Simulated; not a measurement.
K2SrCl4 from KCl and SrCl2, a reaction energy

With the program, Python API.

At the Python prompt:
```pycon
>>> from collections import Counter
>>> import warnings
>>> import dft as az
>>> import numpy as np
>>> from pymatgen.analysis.reaction_calculator import ComputedReaction
>>> from pymatgen.entries.computed_entries import ComputedEntry
>>> PHASES = {
...     "K2SrCl4 R-3m": (
...         [[2.664875, 1.538566, 8.980052], [-2.664875, 1.538566, 8.980052], [0.0, -3.077133, 8.980052]],
...         [
...             ("K", [0.770129, 0.770129, 0.770129]),
...             ("K", [0.229871, 0.229871, 0.229871]),
...             ("Sr", [0.0, 0.0, 0.0]),
...             ("Cl", [0.890338, 0.890338, 0.890338]),
...             ("Cl", [0.109662, 0.109662, 0.109662]),
...             ("Cl", [0.640395, 0.640395, 0.640395]),
...             ("Cl", [0.359605, 0.359605, 0.359605]),
...         ],
...     ),
...     "KCl Fm-3m": (
...         [[0.0, 3.14647, 3.14647], [3.14647, 0.0, 3.14647], [3.14647, 3.14647, 0.0]],
...         [
...             ("K", [0.0, 0.0, 0.0]),
...             ("Cl", [0.5, 0.5, 0.5]),
...         ],
...     ),
...     "SrCl2 Fm-3m": (
...         [[0.0, 3.48835, 3.48835], [3.48835, 0.0, 3.48835], [3.48835, 3.48835, 0.0]],
...         [
...             ("Sr", [0.0, 0.0, 0.0]),
...             ("Cl", [0.25, 0.25, 0.25]),
...             ("Cl", [0.75, 0.75, 0.75]),
...         ],
...     ),
... }
>>> def build(vectors, sites):
...     crystal = az.Crystal(lattice=az.Lattice.of(vectors))
...     for symbol, position in sites:
...         crystal = crystal.atom(symbol, position)
...     return crystal
...
>>> def run_phase(name, crystal):
...     calc = (
...         crystal.calculation()
...         .functional("pbesol")
...         .basis(460)
...         .kpoints(spacing=0.3)
...         .occupations("fixed")
...         .stress()
...     )
...     calc = calc.relax(force_tolerance=0.01, max_steps=40, cell=True)
...     return calc.run(threads=1, pin="off")
...
>>> def counts(outcome):
...     return Counter(site.symbol for site in outcome.lattice.sites)
...
>>> def volume_per_atom(outcome):
...     return abs(np.linalg.det(outcome.lattice.cell_ang)) / len(outcome.lattice.sites)
...
>>> warnings.simplefilter("ignore", az.DeckWarning)
>>> phases = {name: build(*cell) for name, cell in PHASES.items()}
>>> done = {name: run_phase(name, crystal) for name, crystal in phases.items()}
>>> entry = {name: ComputedEntry(dict(counts(o)), o.report["free_energy_ev"]) for name, o in done.items()}
>>> reaction = ComputedReaction([entry["KCl Fm-3m"], entry["SrCl2 Fm-3m"]], [entry["K2SrCl4 R-3m"]])
>>> reaction.normalize_to(entry["K2SrCl4 R-3m"].composition.reduced_composition)
>>> print(reaction)
2 KCl + SrCl2 -> K2SrCl4
>>> print("energy per formula unit of the product:", round(reaction.calculated_reaction_energy, 4), "eV")
energy per formula unit of the product: 0.3939 eV
>>> for name, o in done.items():
...     print(f"  {name:18s} {volume_per_atom(o):7.3f} A^3/atom")
...
  K2SrCl4 R-3m        29.159 A^3/atom
  KCl Fm-3m           30.408 A^3/atom
  SrCl2 Fm-3m         27.502 A^3/atom
```

What to keep in mind:
- The cells come from databases of deposited and of computed structures, and not all need be stable phases.
- The reactants and the product are the structures named, not necessarily the lowest of each compound, so sign and change of volume hang on that choice. A semilocal functional's error on such energies is often 0.05 to 0.1 eV an atom, and 0.1 to 0.3 eV against gases such as O2 or F2.
- Wall time of the script: 46 s on 1 thread of Arm Neoverse V1 (shared host), peak memory 0.7 GiB.
